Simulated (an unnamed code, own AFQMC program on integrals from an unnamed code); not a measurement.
# The fluorine atom (doublet): quantum Monte Carlo beside coupled cluster, def2-TZVP

Aim: compute the fluorine atom (doublet) with auxiliary-field quantum Monte Carlo on the same integrals as coupled cluster, and set the energies side by side.

Program: unnamed code, Gaussian basis, and an in-house AFQMC program on its integrals; all values are calculated. Level of theory: def2-TZVP, frozen cores. These are calculated values, not measurements.

The runs, in order: PBE (unrestricted); r2SCAN (unrestricted); PBE0 (unrestricted); B3LYP (unrestricted); CCSD(T) on UHF; wB97M-V (unrestricted); B2PLYP (unrestricted); CCSDT(Q) on UHF; CCSDTQ on UHF; Phaseless AFQMC, CISD trial on UHF; Phaseless AFQMC, single-determinant trial on UHF.

1 further run of the same task is left out (it didn't finish).

### Step 1. The atom

A free atom, in its lowest state of this spin that the program finds.

1 atom, charge 0, spin multiplicity 2.

### Step 2. PBE (unrestricted)

in.yaml reads:

```yaml
crystal:
  periodic: [false, false, false]
  atoms:
    - {symbol: F, position_ang: [0.000000, 0.000000, 0.000000]}
basis:
  gaussian: {orbitals: def2-TZVP}
magnetization: {spin_polarized: true, initial_magnetization: 1}
hamiltonian: {xc: {name: PBE}}
output: {orbitals: {seedname: orbitals}}
```

Launch:

```console
$ dft run in.yaml --threads 1 --pin off --events-out ev --progress --plain --max-ram 5120MiB --backend cpu
```

The program printed:

```text
Functional definition: PBE
  name "PBE"
  cite "Perdew, Burke & Ernzerhof, Phys. Rev. Lett. 77, 3865 (1996) doi:10.1103/PhysRevLett.77.3865"
  parent pbe
  parameter kappa = 0.804
  parameter beta = 0.06672455060314922
  exchange = pbe_x(kappa = kappa, mu = beta*pi^2/3)
  correlation = pbe_c(beta = beta)
156 factors; their error is unknown
mean field evaluation 1: about -2712.0009 eV, gradient 8.0e0 eV
mean field evaluation 2: about -2712.0448 eV, gradient 6.0e0 eV
mean field evaluation 4: about -2712.1359 eV, gradient 2.6e-2 eV
mean field evaluation 8: about -2712.1350 eV, gradient 4.3e-4 eV
mean field evaluation 16: about -2712.1350 eV, gradient 9.4e-3 eV
mean field -2712.13499483 eV, -99.6691227088 hartree, gradient 2.7e-5 eV, S^2 0.751267; 1 other end points of the search recorded, 0 dependent functions left out
reference -2712.13500270 eV, -99.6691229982 hartree; 5, 4 occupied and 26, 27 virtual orbitals, 156 factors
Total energy: -2712.13500270 eV, -99.6691229982 hartree
```

It took 0.25 s on 1 thread of AMD EPYC 7R13 (Zen 3), shared host.

From the report: ⟨S²⟩ of the determinant 0.751 (pure doublet: 0.75).

### Step 3. r2SCAN (unrestricted)

Changes to in.yaml since step 2:

```diff
@@ -7,3 +7,2 @@
 magnetization: {spin_polarized: true, initial_magnetization: 1}
-hamiltonian: {xc: {name: PBE}}
-output: {orbitals: {seedname: orbitals}}
+hamiltonian: {xc: {name: r2SCAN}}
```

Launched as before.

The program printed:

```text
Functional definition: r2SCAN
  name "r2SCAN"
  cite "Furness, Kaplan, Ning, Perdew & Sun, J. Phys. Chem. Lett. 11, 8208 (2020) doi:10.1021/acs.jpclett.0c02405"
  cite "Furness, Kaplan, Ning, Perdew & Sun, J. Phys. Chem. Lett. 11, 9248 (2020) doi:10.1021/acs.jpclett.0c03077"
  parent r2scan
  parameter k0 = 0.174
  parameter k1 = 0.065
  parameter a1 = 4.9479
  exchange = r2scan_x(k0 = k0, k1 = k1, a1 = a1)
  correlation = r2scan_c
156 factors; their error is unknown
mean field evaluation 1: about -2713.5750 eV, gradient 8.7e0 eV
mean field evaluation 2: about -2713.6721 eV, gradient 4.8e0 eV
mean field evaluation 4: about -2713.7278 eV, gradient 3.1e-2 eV
mean field evaluation 8: about -2713.7272 eV, gradient 8.3e-4 eV
mean field -2713.72718501 eV, -99.7276346189 hartree, gradient 6.9e-6 eV, S^2 0.752222; 0 other end points of the search recorded, 0 dependent functions left out
reference -2713.72718709 eV, -99.7276346952 hartree; 5, 4 occupied and 26, 27 virtual orbitals, 156 factors
Total energy: -2713.72718709 eV, -99.7276346952 hartree
```

Wall time 0.43 s (1 thread of AMD EPYC 7R13 (Zen 3), shared host).

From the report: ⟨S²⟩ of the determinant 0.752 (pure doublet: 0.75).

### Step 4. PBE0 (unrestricted)

Changes to in.yaml since step 3:

```diff
@@ -7,2 +7,3 @@
 magnetization: {spin_polarized: true, initial_magnetization: 1}
-hamiltonian: {xc: {name: r2SCAN}}
+hamiltonian: {xc: {name: PBE0}}
+output: {orbitals: {seedname: orbitals}}
```

Launched as before.

The program printed:

```text
Functional definition: PBE0
  name "PBE0"
  cite "Adamo & Barone, J. Chem. Phys. 110, 6158 (1999) doi:10.1063/1.478522"
  cite "Perdew, Burke & Ernzerhof, Phys. Rev. Lett. 77, 3865 (1996) doi:10.1103/PhysRevLett.77.3865"
  parent pbe
  parameter a = 0.25
  parameter kappa = 0.804
  parameter beta = 0.06672455060314922
  exchange = (1 - a)*pbe_x(kappa = kappa, mu = beta*pi^2/3) + a*exact_x
  correlation = pbe_c(beta = beta)
156 factors; their error is unknown
mean field evaluation 1: about -2712.2073 eV, gradient 7.1e0 eV
mean field evaluation 2: about -2712.2961 eV, gradient 2.3e0 eV
mean field evaluation 4: about -2712.3095 eV, gradient 4.9e-2 eV
mean field evaluation 8: about -2712.3268 eV, gradient 1.9e-3 eV
mean field -2712.32683015 eV, -99.6761725267 hartree, gradient 5.7e-6 eV, S^2 0.751638; 0 other end points of the search recorded, 0 dependent functions left out
reference -2712.32683637 eV, -99.6761727553 hartree; 5, 4 occupied and 26, 27 virtual orbitals, 156 factors
Total energy: -2712.32683637 eV, -99.6761727553 hartree
```

It took 0.21 s on 1 thread of AMD EPYC 7R13 (Zen 3), shared host.

From the report: ⟨S²⟩ of the determinant 0.752 (pure doublet: 0.75).

### Step 5. B3LYP (unrestricted)

Changes to in.yaml since step 4:

```diff
@@ -7,3 +7,2 @@
 magnetization: {spin_polarized: true, initial_magnetization: 1}
-hamiltonian: {xc: {name: PBE0}}
-output: {orbitals: {seedname: orbitals}}
+hamiltonian: {xc: {name: B3LYP}}
```

The command is unchanged.

The program printed:

```text
Functional definition: B3LYP
  name "B3LYP"
  cite "Stephens, Devlin, Chabalowski & Frisch, J. Phys. Chem. 98, 11623 (1994) doi:10.1021/j100096a001"
  cite "Becke, Phys. Rev. A 38, 3098 (1988) doi:10.1103/PhysRevA.38.3098"
  cite "Lee, Yang & Parr, Phys. Rev. B 37, 785 (1988) doi:10.1103/PhysRevB.37.785"
  cite "Vosko, Wilk & Nusair, Can. J. Phys. 58, 1200 (1980) doi:10.1139/p80-159"
  parameter a0 = 0.2
  parameter ax = 0.72
  parameter ac = 0.81
  exchange = (1 - a0 - ax)*slater_x + ax*b88_x + a0*exact_x
  correlation = (1 - ac)*vwn_rpa_c + ac*lyp_c
156 factors; their error is unknown
mean field evaluation 1: about -2714.7688 eV, gradient 7.1e0 eV
mean field evaluation 2: about -2714.8413 eV, gradient 3.4e0 eV
mean field evaluation 4: about -2714.8705 eV, gradient 3.8e-2 eV
mean field evaluation 8: about -2714.8839 eV, gradient 1.3e-3 eV
mean field -2714.88393951 eV, -99.7701445627 hartree, gradient 2.5e-6 eV, S^2 0.751503; 0 other end points of the search recorded, 0 dependent functions left out
reference -2714.88401207 eV, -99.7701472290 hartree; 5, 4 occupied and 26, 27 virtual orbitals, 156 factors
Total energy: -2714.88401207 eV, -99.7701472290 hartree
```

Wall time 0.19 s (1 thread of AMD EPYC 7R13 (Zen 3), shared host).

From the report: ⟨S²⟩ of the determinant 0.752 (pure doublet: 0.75).

### Step 6. CCSD(T) on UHF

Changes to in.yaml since step 5:

```diff
@@ -7,2 +7,2 @@
 magnetization: {spin_polarized: true, initial_magnetization: 1}
-hamiltonian: {xc: {name: B3LYP}}
+correlation: {method: ccsd_t, electrons: outside_noble_gas, hamiltonian_folder: ham}
```

Launch:

```console
$ dft run in.yaml --threads 1 --pin off --events-out ev --progress --plain --max-ram 15360MiB --backend cuda --devices 0, --max-vram 18GiB
```

The program printed:

```text
Functional definition: HF
  name "HF"
  cite "Fock, Z. Phys. 61, 126 (1930) doi:10.1007/BF01340294"
  parent pbe
  exchange = exact_x
  correlation = 0
205 factors; integrals over basis functions are off by at most 1.8e-4 eV
mean field evaluation 1: about -2704.9202 eV, gradient 9.0e0 eV
mean field evaluation 2: about -2704.9209 eV, gradient 9.0e0 eV
mean field evaluation 4: about -2705.1293 eV, gradient 9.4e-1 eV
mean field evaluation 8: about -2705.1328 eV, gradient 1.4e-3 eV
mean field evaluation 16: about -2705.1328 eV, gradient 6.3e-2 eV
mean field evaluation 32: about -2705.1289 eV, gradient 8.7e-1 eV
mean field evaluation 64: about -2705.1328 eV, gradient 1.8e-3 eV
mean field -2705.13284638 eV, -99.4117984997 hartree, gradient 7.7e-6 eV, S^2 0.753678; 4 other end points of the search recorded, 0 dependent functions left out
1 core orbitals not correlated: weight in the atoms' cores, before any rotation towards them, 1.000 or more for the frozen orbitals, at most 0.000 for the correlated occupied ones
reference -2705.13284638 eV, -99.4117984997 hartree; 4, 3 occupied and 26, 27 virtual orbitals, 205 factors
second order -5.38212672 eV of doubles, -0.00000000 eV of singles
cycle   1  -5.62210054 eV  change   -2.4e-1 eV  update   2.6e-2
cycle   2  -5.69806762 eV  change   -7.6e-2 eV  update   7.5e-3
cycle   3  -5.71027569 eV  change   -1.2e-2 eV  update   3.0e-3
cycle   4  -5.70888962 eV  change    1.4e-3 eV  update   1.1e-3
cycle   5  -5.70951766 eV  change   -6.3e-4 eV  update   3.1e-4
cycle   6  -5.70957712 eV  change   -5.9e-5 eV  update   5.7e-5
cycle   7  -5.70957456 eV  change    2.6e-6 eV  update   1.3e-5
cycle   8  -5.70957153 eV  change    3.0e-6 eV  update   2.8e-6
perturbative correction -0.09345693 eV, -0.0034344790 hartree
Total energy: -2710.93587484 eV, -99.6250558622 hartree
```

Wall time 1.3 s (1 × NVIDIA H100 80GB HBM3 with 1 thread of AMD EPYC 7R13 (Zen 3), shared host).

From the report: ⟨S²⟩ of the determinant 0.754 (pure doublet: 0.75); correlation -5.8030 eV; T1 0.006; largest double amplitude 0.04.

This run also writes the integrals to the folder ham.

### Step 7. wB97M-V (unrestricted)

in.yaml reads:

```yaml
crystal:
  periodic: [false, false, false]
  atoms:
    - {symbol: F, position_ang: [0.000000, 0.000000, 0.000000]}
basis:
  gaussian: {orbitals: def2-TZVP}
magnetization: {spin_polarized: true, initial_magnetization: 1}
hamiltonian: {xc: {name: wB97M-V}}
output: {orbitals: {seedname: orbitals}}
```

Launch:

```console
$ dft run in.yaml --threads 1 --pin off --events-out ev --progress --plain --max-ram 5120MiB --backend cpu
```

The program printed:

```text
Functional definition: wB97M-V
  name "wB97M-V"
  cite "Mardirossian & Head-Gordon, J. Chem. Phys. 144, 214110 (2016) doi:10.1063/1.4952647"
  cite "Becke, J. Chem. Phys. 107, 8554 (1997) doi:10.1063/1.475007"
  cite "Vydrov & Van Voorhis, J. Chem. Phys. 133, 244103 (2010) doi:10.1063/1.3521275"
  # Of w^i u^j: cxij and so on, Table III.
  parameter omega = 0.3/bohr
  parameter cx = 0.15
  parameter cx01 = 1.007
  parameter cx10 = 0.259
  parameter css00 = 0.443
  parameter css04 = -1.437
  parameter css10 = -4.535
  parameter css20 = -3.390
  parameter css43 = 4.278
  parameter cos00 = 1.000
  parameter cos10 = 1.358
  parameter cos20 = 2.924
  parameter cos21 = -8.812
  parameter cos60 = -1.390
  parameter cos61 = 9.142
  parameter b = 6.0
  parameter c = 0.01
  gx(w, u) = 1 - cx + cx01*u + cx10*w
  gss(w, u) = css00 + css04*u^4 + css10*w + css20*w^2 + css43*w^4*u^3
  gos(w, u) = cos00 + cos10*w + (cos20 + cos21*u)*w^2 + (cos60 + cos61*u)*w^6
  exchange = spin_sum(e_x_unif_sr(omega)*gx(b97_w, b97_u_x)) + cx*exact_x_sr(omega) + exact_x_lr(omega)
  correlation = spin_sum(e_c_pw_mod_same_spin*gss(b97_w, b97_u_same))
      + integral(e_c_pw_mod_opposite_spin*gos(b97_w_opposite, b97_u_opposite)) + vv10(b, c)
156 factors; their error is unknown
27 factors; integrals over basis functions are off by at most 9.0e-5 eV
mean field evaluation 1: about -2714.1269 eV, gradient 6.0e0 eV
mean field evaluation 2: about -2714.1928 eV, gradient 1.1e0 eV
mean field evaluation 4: about -2714.1964 eV, gradient 6.2e-2 eV
mean field evaluation 8: about -2714.2071 eV, gradient 1.4e-3 eV
mean field -2714.20709316 eV, -99.7452709179 hartree, gradient 1.7e-5 eV, S^2 0.751652; 0 other end points of the search recorded, 0 dependent functions left out
reference -2714.20710292 eV, -99.7452712767 hartree; 5, 4 occupied and 26, 27 virtual orbitals, 156 factors
Total energy: -2714.20710292 eV, -99.7452712767 hartree
```

Wall time 0.45 s (1 thread of AMD EPYC 7R13 (Zen 3), shared host).

From the report: ⟨S²⟩ of the determinant 0.752 (pure doublet: 0.75).

### Step 8. B2PLYP (unrestricted)

Changes to in.yaml since step 7:

```diff
@@ -7,3 +7,3 @@
 magnetization: {spin_polarized: true, initial_magnetization: 1}
-hamiltonian: {xc: {name: wB97M-V}}
-output: {orbitals: {seedname: orbitals}}
+hamiltonian: {xc: {name: B2PLYP}}
+correlation: {electrons: outside_noble_gas}
```

Launched as before.

The program printed:

```text
Functional definition: B2PLYP
  name "B2PLYP"
  cite "Grimme, J. Chem. Phys. 124, 034108 (2006) doi:10.1063/1.2148954"
  cite "Becke, Phys. Rev. A 38, 3098 (1988) doi:10.1103/PhysRevA.38.3098"
  cite "Lee, Yang & Parr, Phys. Rev. B 37, 785 (1988) doi:10.1103/PhysRevB.37.785"
  parameter a = 0.53
  parameter c = 0.27
  exchange = (1 - a)*b88_x + a*exact_x
  correlation = (1 - c)*lyp_c + c*(mp2_os + mp2_ss)
205 factors; integrals over basis functions are off by at most 1.8e-4 eV
mean field evaluation 1: about -2711.7007 eV, gradient 7.0e0 eV
mean field evaluation 2: about -2711.7010 eV, gradient 7.0e0 eV
mean field evaluation 4: about -2711.8063 eV, gradient 2.0e-1 eV
mean field evaluation 8: about -2711.8066 eV, gradient 2.1e-3 eV
mean field -2711.80658714 eV, -99.6570539489 hartree, gradient 9.4e-7 eV, S^2 0.752226; 0 other end points of the search recorded, 0 dependent functions left out
1 core orbitals not correlated: weight in the atoms' cores, before any rotation towards them, 1.000 or more for the frozen orbitals, at most 0.000 for the correlated occupied ones
reference -2711.80663557 eV, -99.6570557288 hartree; 4, 3 occupied and 26, 27 virtual orbitals, 205 factors
second order -6.19973553 eV of doubles, -0.00000000 eV of singles
Total energy: -2713.48056417 eV, -99.7185714700 hartree
```

Run time: 0.25 s. Hardware: 1 thread of AMD EPYC 7R13 (Zen 3), shared host.

From the report: ⟨S²⟩ of the determinant 0.752 (pure doublet: 0.75).

### Step 9. CCSDT(Q) on UHF

Changes to in.yaml since step 8:

```diff
@@ -7,3 +7,2 @@
 magnetization: {spin_polarized: true, initial_magnetization: 1}
-hamiltonian: {xc: {name: B2PLYP}}
-correlation: {electrons: outside_noble_gas}
+correlation: {method: ccsdt_q, electrons: outside_noble_gas}
```

Launch:

```console
$ dft run in.yaml --threads 1 --pin off --events-out ev --progress --plain --max-ram 15360MiB --backend cuda --devices 0, --max-vram 18GiB
```

The program printed:

```text
Functional definition: HF
  name "HF"
  cite "Fock, Z. Phys. 61, 126 (1930) doi:10.1007/BF01340294"
  parent pbe
  exchange = exact_x
  correlation = 0
288 factors; integrals over basis functions are off by at most 4.2e-8 eV
mean field evaluation 1: about -2704.9206 eV, gradient 9.0e0 eV
mean field evaluation 2: about -2704.9208 eV, gradient 9.0e0 eV
mean field evaluation 4: about -2705.1292 eV, gradient 9.4e-1 eV
mean field evaluation 8: about -2705.1328 eV, gradient 9.6e-4 eV
mean field evaluation 16: about -2705.1328 eV, gradient 6.5e-2 eV
mean field evaluation 32: about -2705.1328 eV, gradient 5.5e-3 eV
mean field evaluation 64: about -2705.1324 eV, gradient 2.2e-1 eV
mean field -2705.13284640 eV, -99.4117985002 hartree, gradient 3.8e-6 eV, S^2 0.753678; 4 other end points of the search recorded, 0 dependent functions left out
1 core orbitals not correlated: weight in the atoms' cores, before any rotation towards them, 1.000 or more for the frozen orbitals, at most 0.000 for the correlated occupied ones
reference -2705.13284640 eV, -99.4117985002 hartree; 4, 3 occupied and 26, 27 virtual orbitals, 288 factors
second order -5.38216567 eV of doubles, -0.00000000 eV of singles
cycle   1  -5.62213313 eV  change   -2.4e-1 eV  update   3.2e-2
cycle   2  -5.76125482 eV  change   -1.4e-1 eV  update   1.2e-2
cycle   3  -5.81585086 eV  change   -5.5e-2 eV  update   5.0e-3
cycle   4  -5.80561927 eV  change    1.0e-2 eV  update   1.7e-3
cycle   5  -5.80755297 eV  change   -1.9e-3 eV  update   7.8e-4
cycle   6  -5.80845924 eV  change   -9.1e-4 eV  update   2.0e-4
cycle   7  -5.80839137 eV  change    6.8e-5 eV  update   4.3e-5
cycle   8  -5.80840587 eV  change   -1.5e-5 eV  update   1.4e-5
cycle   9  -5.80839912 eV  change    6.7e-6 eV  update   3.9e-6
cycle  10  -5.80839932 eV  change   -2.0e-7 eV  update   1.1e-6
cycle  11  -5.80840031 eV  change   -9.9e-7 eV  update   3.0e-7
cycle  12  -5.80839988 eV  change    4.3e-7 eV  update   8.5e-8
perturbative correction -0.00280864 eV, -0.0001032157 hartree
Total energy: -2710.94405492 eV, -99.6253564744 hartree
```

Wall time 1.8 s (1 × NVIDIA H100 80GB HBM3 with 1 thread of AMD EPYC 7R13 (Zen 3), shared host).

From the report: ⟨S²⟩ of the determinant 0.754 (pure doublet: 0.75); correlation -5.8112 eV; T1 0.006; largest double amplitude 0.04.

### Step 10. CCSDTQ on UHF

Changes to in.yaml since step 9:

```diff
@@ -7,2 +7,2 @@
 magnetization: {spin_polarized: true, initial_magnetization: 1}
-correlation: {method: ccsdt_q, electrons: outside_noble_gas}
+correlation: {method: ccsdtq, electrons: outside_noble_gas}
```

Same command.

The program printed:

```text
Functional definition: HF
  name "HF"
  cite "Fock, Z. Phys. 61, 126 (1930) doi:10.1007/BF01340294"
  parent pbe
  exchange = exact_x
  correlation = 0
288 factors; integrals over basis functions are off by at most 4.2e-8 eV
mean field evaluation 1: about -2704.9206 eV, gradient 9.0e0 eV
mean field evaluation 2: about -2704.9208 eV, gradient 9.0e0 eV
mean field evaluation 4: about -2705.1292 eV, gradient 9.4e-1 eV
mean field evaluation 8: about -2705.1328 eV, gradient 9.6e-4 eV
mean field evaluation 16: about -2705.1328 eV, gradient 6.5e-2 eV
mean field evaluation 32: about -2705.1328 eV, gradient 5.5e-3 eV
mean field evaluation 64: about -2705.1324 eV, gradient 2.2e-1 eV
mean field -2705.13284640 eV, -99.4117985002 hartree, gradient 3.8e-6 eV, S^2 0.753678; 4 other end points of the search recorded, 0 dependent functions left out
1 core orbitals not correlated: weight in the atoms' cores, before any rotation towards them, 1.000 or more for the frozen orbitals, at most 0.000 for the correlated occupied ones
reference -2705.13284640 eV, -99.4117985002 hartree; 4, 3 occupied and 26, 27 virtual orbitals, 288 factors
second order -5.38216567 eV of doubles, -0.00000000 eV of singles
cycle   1  -5.62213313 eV  change   -2.4e-1 eV  update   3.2e-2
cycle   2  -5.76617121 eV  change   -1.4e-1 eV  update   1.2e-2
cycle   3  -5.81674859 eV  change   -5.1e-2 eV  update   5.4e-3
cycle   4  -5.80729973 eV  change    9.4e-3 eV  update   1.8e-3
cycle   5  -5.81076168 eV  change   -3.5e-3 eV  update   8.3e-4
cycle   6  -5.81114280 eV  change   -3.8e-4 eV  update   2.4e-4
cycle   7  -5.81105044 eV  change    9.2e-5 eV  update   6.2e-5
cycle   8  -5.81106888 eV  change   -1.8e-5 eV  update   2.3e-5
cycle   9  -5.81107347 eV  change   -4.6e-6 eV  update   5.7e-6
cycle  10  -5.81107256 eV  change    9.0e-7 eV  update   1.5e-6
cycle  11  -5.81107384 eV  change   -1.3e-6 eV  update   5.5e-7
cycle  12  -5.81107348 eV  change    3.5e-7 eV  update   2.2e-7
Total energy: -2710.94391988 eV, -99.6253515117 hartree
```

Wall time 6.5 s (1 × NVIDIA H100 80GB HBM3 with 1 thread of AMD EPYC 7R13 (Zen 3), shared host).

From the report: ⟨S²⟩ of the determinant 0.754 (pure doublet: 0.75); correlation -5.8111 eV; T1 0.006; largest double amplitude 0.04.

(Part 1 of 2 ends here.)
